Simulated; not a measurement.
# TiOs: one atom moved over a plane

This session takes TiOs and sets out to map the energy of atom 1 (Ti) over a plane.

Computed with an electronic-structure code (DFT r2SCAN, scalar-relativistic, plane waves, PAW, unless a step's input says otherwise).

### 1 The system as given

Symmetry: Pm-3m, No. 221, cubic system. The conventional cell has a = 3.080 Å, b = 3.080 Å, c = 3.080 Å, α = 90.00°, β = 90.00°, γ = 90.00°. Ti (site symmetry m-3m) has 8 Os at 2.67 Å in its first shell of neighbours. Os (site symmetry m-3m) has 8 Ti at 2.67 Å in its first shell of neighbours.

Coordinates:

```
CELL_PARAMETERS angstrom
3.08000 0.00000 0.00000
0.00000 3.08000 0.00000
0.00000 0.00000 3.08000
ATOMIC_POSITIONS crystal
Ti 0.50000 0.50000 0.50000
Os 0.00000 0.00000 0.00000
```

The cell is taken as given, not relaxed at this level.

### 2 The reference cell

The reference gives a free energy of -13903.6319 eV, pressure 0.19 GPa, largest force 0.000 eV/Å and gap on the mesh none (metal). It was computed beforehand with the settings of the runs below.

### 3 Next: one atom moved over a plane

Atom 1 (Ti) is moved by p along (0.000, 1.000, 0.000) and q along (0.000, 0.000, 1.000) (Å), all else fixed; its images in the other cells move with it. Points alike by symmetry are run once.

### 4 p = -0.200, q = -0.200

File input.yaml:

```yaml
crystal:
  lattice:
    - [3.08, 0.0, 0.0]
    - [0.0, 3.08, 0.0]
    - [0.0, 0.0, 3.08]
  atoms:
    - { symbol: Ti, position: [0.5, 0.4350649351, 0.4350649351] }
    - { symbol: Os, position: [0.0, 0.0, 0.0] }
basis:
  ecutwfc: 500
kpoints:
  mp_grid: { grid: [16, 16, 16] }
hamiltonian:
  xc: r2scan
scf:
  occupations: { method: gaussian, width: 0.15 }
output:
  forces: true
  stress: true
  eigenvalues: true
```

The run is started by

```console
> dft run input.yaml --threads 1 --pin off --max-ram 2560MiB --backend cpu --events-out ev --progress --plain --runs-dir out
```

Output, cut to the lines that bear on the results:

```text
Warning: RAYON_NUM_THREADS=1 ignored (pool sized by the plan → 1); use --threads N
[...]
Pseudopotentials: kind: paw
Pseudopotential: Ti, paw, valence charge 12, recommended cutoff 500 eV (meta_gga), Ti.paw
Pseudopotential: Os, paw, valence charge 16, recommended cutoff 500 eV (meta_gga), Os.paw
Functional definition: r2SCAN
[...]
Crystal: 2 atoms, lattice volume = 29.218 Å³
Basis set: ecut = 500 eV, 739 PW (Γ), exchange–correlation on 96×96×96 points (64 copies of the dense FFT grid, shifted against one another)
Bands: 18, of which v1, the nominal top of the filled ones, is band 14 counted from 1 (13 counted from 0)
Symmetry: 4 space group operations
Space group: Amm2 (ITA 38), of the structure as read, at distance tolerance 3.1e-5 Å
k-points: 657 of 4096 (time reversal used)
[...]
SCF iter   1: F=—  HF=-13903.327290 eV  |F-HF|=—  |Δ(HF+E_count)|=         —  Δρ=3.33e-2  dr2=5.18e-1  dr2_τ=8.63e-2  ethr=1.77e-3  ⟨swp⟩=4.2  Hψ=46646  notcnv=0
[...]
SCF iter   9: F=-13903.315572 eV  HF=-13903.315572 eV  |F-HF|=4.37e-10  |Δ(HF+E_count)|=   1.23e-8  Δρ=1.16e-6  dr2=6.41e-10  dr2_τ=2.08e-11  ethr=3.57e-10  ⟨swp⟩=3.8  Hψ=33500  notcnv=0
[...]
SCF converged after 9 iterations
Free energy (F): -13903.315572 eV
[...]
E sigma→0 (E₀):  -13903.313776 eV
Entropy (-TS):   -0.003592 eV (-1.796 meV/atom)
Fermi energy:    20.478723 eV
[...]
--- Forces (eV/Å), atoms counted from 1 ---
  atom   1  Ti     0.00000000     1.65355561     1.65355561
  atom   2  Os     0.00000000    -1.65356515    -1.65356515
[...]
--- Stress (GPa, compression-positive) ---
        8.386525       0.000000      -0.000000
        0.000000       6.642395       3.179743
       -0.000000       3.179743       6.642395
  P = ⅓ Tr σ = 7.2238 GPa (72.238 kbar)
--- Band table (eV; the first three rows and the last of 657) ---
  k-point 0: bands = ["-67.6270", "-39.0811", "-26.4251", "-26.4221", "-26.3729", "-14.1818", "-14.1729", "-14.1566", "11.3139", "14.6866", "14.8956", "18.4771", "18.9994", "19.0258", "21.8556", "22.3955", "23.6721", "23.7385"]
[...]
```

It took 34 s on 1 thread of Oxide Virtual Turin-like (Zen 5), shared host; peak memory 0.82 GiB.

### 5 p = -0.200, q = 0.000

input.yaml, as its differences from that of step 4:

```diff
@@ -6,3 +6,3 @@
   atoms:
-    - { symbol: Ti, position: [0.5, 0.4350649351, 0.4350649351] }
+    - { symbol: Ti, position: [0.5, 0.4350649351, 0.5] }
     - { symbol: Os, position: [0.0, 0.0, 0.0] }
```

The run is started by

```console
> dft run input.yaml --threads 1 --pin off --max-ram 2560MiB --backend cpu --events-out ev --progress --plain --runs-dir out
```

Output, cut to the lines that bear on the results:

```text
Warning: RAYON_NUM_THREADS=1 ignored (pool sized by the plan → 1); use --threads N
[...]
Pseudopotentials: kind: paw
Pseudopotential: Ti, paw, valence charge 12, recommended cutoff 500 eV (meta_gga), Ti.paw
Pseudopotential: Os, paw, valence charge 16, recommended cutoff 500 eV (meta_gga), Os.paw
Functional definition: r2SCAN
[...]
Crystal: 2 atoms, lattice volume = 29.218 Å³
Basis set: ecut = 500 eV, 739 PW (Γ), exchange–correlation on 96×96×96 points (64 copies of the dense FFT grid, shifted against one another)
Bands: 18, of which v1, the nominal top of the filled ones, is band 14 counted from 1 (13 counted from 0)
Symmetry: 8 space group operations
Space group: P4mm (ITA 99), of the structure as read, at distance tolerance 3.1e-5 Å
k-points: 405 of 4096 (time reversal used)
[...]
the search or the solves at the SCF's close seem to have found levels that the self-consistency loop had missed (the run counts 6). By its estimate they hold under 1e-12 electrons; where the run keeps them, the occupations were computed again with them
[...]
SCF converged after 9 iterations
Free energy (F): -13903.477933 eV
[...]
E sigma→0 (E₀):  -13903.475908 eV
Entropy (-TS):   -0.004051 eV (-2.025 meV/atom)
Fermi energy:    20.349470 eV
[...]
--- Forces (eV/Å), atoms counted from 1 ---
  atom   1  Ti    -0.00000000     1.55951889     0.00000000
  atom   2  Os     0.00000000    -1.55952743     0.00000000
[...]
--- Stress (GPa, compression-positive) ---
        4.157748      -0.000000       0.000000
       -0.000000       2.641199       0.000000
        0.000000       0.000000       4.157748
  P = ⅓ Tr σ = 3.6522 GPa (36.522 kbar)
--- Band table (eV; the first three rows and the last of 405) ---
  k-point 0: bands = ["-67.6328", "-39.1252", "-26.4071", "-26.4071", "-26.3887", "-14.2225", "-14.1987", "-14.1987", "11.2808", "14.6977", "14.9045", "18.6427", "18.9279", "18.9279", "21.9655", "22.4927", "23.8710", "23.8710"]
[...]
```

It took 23 s on 1 thread of Oxide Virtual Turin-like (Zen 5), shared host; peak memory 0.67 GiB.

### 6 At p = -0.200, q = -0.100

input.yaml, as its differences from that of step 5:

```diff
@@ -6,3 +6,3 @@
   atoms:
-    - { symbol: Ti, position: [0.5, 0.4350649351, 0.5] }
+    - { symbol: Ti, position: [0.5, 0.4350649351, 0.4675324675] }
     - { symbol: Os, position: [0.0, 0.0, 0.0] }
```

The run is started by

```console
> dft run input.yaml --threads 1 --pin off --max-ram 2560MiB --backend cpu --events-out ev --progress --plain --runs-dir out
```

Output, cut to the lines that bear on the results:

```text
[...]
SCF converged after 9 iterations
Free energy (F): -13903.437919 eV
[...]
E sigma→0 (E₀):  -13903.436021 eV
Entropy (-TS):   -0.003797 eV (-1.898 meV/atom)
Fermi energy:    20.382595 eV
[...]
--- Forces (eV/Å), atoms counted from 1 ---
  atom   1  Ti     0.00000000     1.57891738     0.80412827
  atom   2  Os     0.00000000    -1.57892637    -0.80413730
[...]
--- Stress (GPa, compression-positive) ---
        5.251817       0.000000       0.000000
        0.000000       3.610987       1.552302
        0.000000       1.552302       4.838603
  P = ⅓ Tr σ = 4.5671 GPa (45.671 kbar)
--- Band table (eV; the first three rows and the last of 1170) ---
  k-point 0: bands = ["-67.6318", "-39.1146", "-26.4136", "-26.4113", "-26.3836", "-14.2119", "-14.1939", "-14.1882", "11.2891", "14.7048", "14.8916", "18.6002", "18.9454", "18.9526", "21.9626", "22.4381", "23.8152", "23.8369"]
[...]
```

Wall time 50 s (1 thread of Oxide Virtual Turin-like (Zen 5), shared host); peak memory 1.1 GiB.

### 7 Point p = -0.100, q = 0.000

input.yaml, as its differences from that of step 6:

```diff
@@ -6,3 +6,3 @@
   atoms:
-    - { symbol: Ti, position: [0.5, 0.4350649351, 0.4675324675] }
+    - { symbol: Ti, position: [0.5, 0.4675324675, 0.5] }
     - { symbol: Os, position: [0.0, 0.0, 0.0] }
```

The run is started by

```console
> dft run input.yaml --threads 1 --pin off --max-ram 2560MiB --backend cpu --events-out ev --progress --plain --runs-dir out
```

Output, cut to the lines that bear on the results:

```text
[...]
SCF converged after 9 iterations
Free energy (F): -13903.594074 eV
[...]
E sigma→0 (E₀):  -13903.591960 eV
Entropy (-TS):   -0.004226 eV (-2.113 meV/atom)
Fermi energy:    20.287760 eV
[...]
--- Forces (eV/Å), atoms counted from 1 ---
  atom   1  Ti    -0.00000000     0.76298967     0.00000000
  atom   2  Os     0.00000000    -0.76299246     0.00000000
[...]
--- Stress (GPa, compression-positive) ---
        1.177435       0.000000       0.000000
        0.000000       0.851889       0.000000
        0.000000       0.000000       1.177435
  P = ⅓ Tr σ = 1.0689 GPa (10.689 kbar)
--- Band table (eV; the first three rows and the last of 405) ---
  k-point 0: bands = ["-67.6368", "-39.1501", "-26.3986", "-26.3986", "-26.3944", "-14.2301", "-14.2237", "-14.2237", "11.2571", "14.7798", "14.8313", "18.7802", "18.8518", "18.8518", "22.2504", "22.3882", "24.0065", "24.0065"]
[...]
```

It took 23 s on 1 thread of Oxide Virtual Turin-like (Zen 5), shared host; peak memory 0.67 GiB.

### 8 Point p = -0.100, q = -0.100

input.yaml, as its differences from that of step 7:

```diff
@@ -6,3 +6,3 @@
   atoms:
-    - { symbol: Ti, position: [0.5, 0.4675324675, 0.5] }
+    - { symbol: Ti, position: [0.5, 0.4675324675, 0.4675324675] }
     - { symbol: Os, position: [0.0, 0.0, 0.0] }
```

The run is started by

```console
> dft run input.yaml --threads 1 --pin off --max-ram 2560MiB --backend cpu --events-out ev --progress --plain --runs-dir out
```

Output, cut to the lines that bear on the results:

```text
Warning: RAYON_NUM_THREADS=1 ignored (pool sized by the plan → 1); use --threads N
[...]
Pseudopotentials: kind: paw
Pseudopotential: Ti, paw, valence charge 12, recommended cutoff 500 eV (meta_gga), Ti.paw
Pseudopotential: Os, paw, valence charge 16, recommended cutoff 500 eV (meta_gga), Os.paw
Functional definition: r2SCAN
[...]
Crystal: 2 atoms, lattice volume = 29.218 Å³
Basis set: ecut = 500 eV, 739 PW (Γ), exchange–correlation on 96×96×96 points (64 copies of the dense FFT grid, shifted against one another)
Bands: 18, of which v1, the nominal top of the filled ones, is band 14 counted from 1 (13 counted from 0)
Symmetry: 4 space group operations
Space group: Amm2 (ITA 38), of the structure as read, at distance tolerance 3.1e-5 Å
k-points: 657 of 4096 (time reversal used)
[...]
the search or the solves at the SCF's close seem to have found levels that the self-consistency loop had missed (the run counts 5). By its estimate they hold under 1e-12 electrons; where the run keeps them, the occupations were computed again with them
[...]
SCF converged after 9 iterations
Free energy (F): -13903.555521 eV
[...]
E sigma→0 (E₀):  -13903.553519 eV
Entropy (-TS):   -0.004003 eV (-2.002 meV/atom)
Fermi energy:    20.304233 eV
[...]
--- Forces (eV/Å), atoms counted from 1 ---
  atom   1  Ti     0.00000000     0.77561094     0.77561094
  atom   2  Os     0.00000000    -0.77561591    -0.77561591
[...]
--- Stress (GPa, compression-positive) ---
        2.197848       0.000000      -0.000000
        0.000000       1.835208       0.796059
       -0.000000       0.796059       1.835208
  P = ⅓ Tr σ = 1.9561 GPa (19.561 kbar)
--- Band table (eV; the first three rows and the last of 657) ---
  k-point 0: bands = ["-67.6358", "-39.1408", "-26.4040", "-26.4019", "-26.3905", "-14.2214", "-14.2197", "-14.2143", "11.2652", "14.7776", "14.8293", "18.7343", "18.8750", "18.8773", "22.2178", "22.3563", "23.9532", "23.9636"]
[...]
```

Wall time 35 s (1 thread of Oxide Virtual Turin-like (Zen 5), shared host); peak memory 0.82 GiB.

### 9 The scan collected

Energy above the undisturbed cell in eV/cell; points alike by symmetry are filled in, and a dash was not computed:

```
 p \ q  -0.200  -0.100  0.000  0.100  0.200
-0.200   0.316   0.194  0.154  0.194  0.316
-0.100   0.194   0.076  0.038  0.076  0.194
 0.000   0.154   0.038  0.000  0.038  0.154
 0.100   0.194   0.076  0.038  0.076  0.194
 0.200   0.316   0.194  0.154  0.194  0.316
```

Pressure in GPa:

```
 p \ q  -0.200  -0.100  0.000  0.100  0.200
-0.200     7.2     4.6    3.7    4.6    7.2
-0.100     4.6     2.0    1.1    2.0    4.6
 0.000     3.7     1.1    0.2    1.1    3.7
 0.100     4.6     2.0    1.1    2.0    4.6
 0.200     7.2     4.6    3.7    4.6    7.2
```

### 10 What came out

| quantity | value |
| --- | --- |
| highest point | 0.316 eV/cell at (p, q) = (-0.200, -0.200) |
| lowest point away from the origin | 0.038 eV/cell at (-0.100, 0.000) |

In words: No computed point lies below the origin. Spin-orbit coupling is left out for Os.
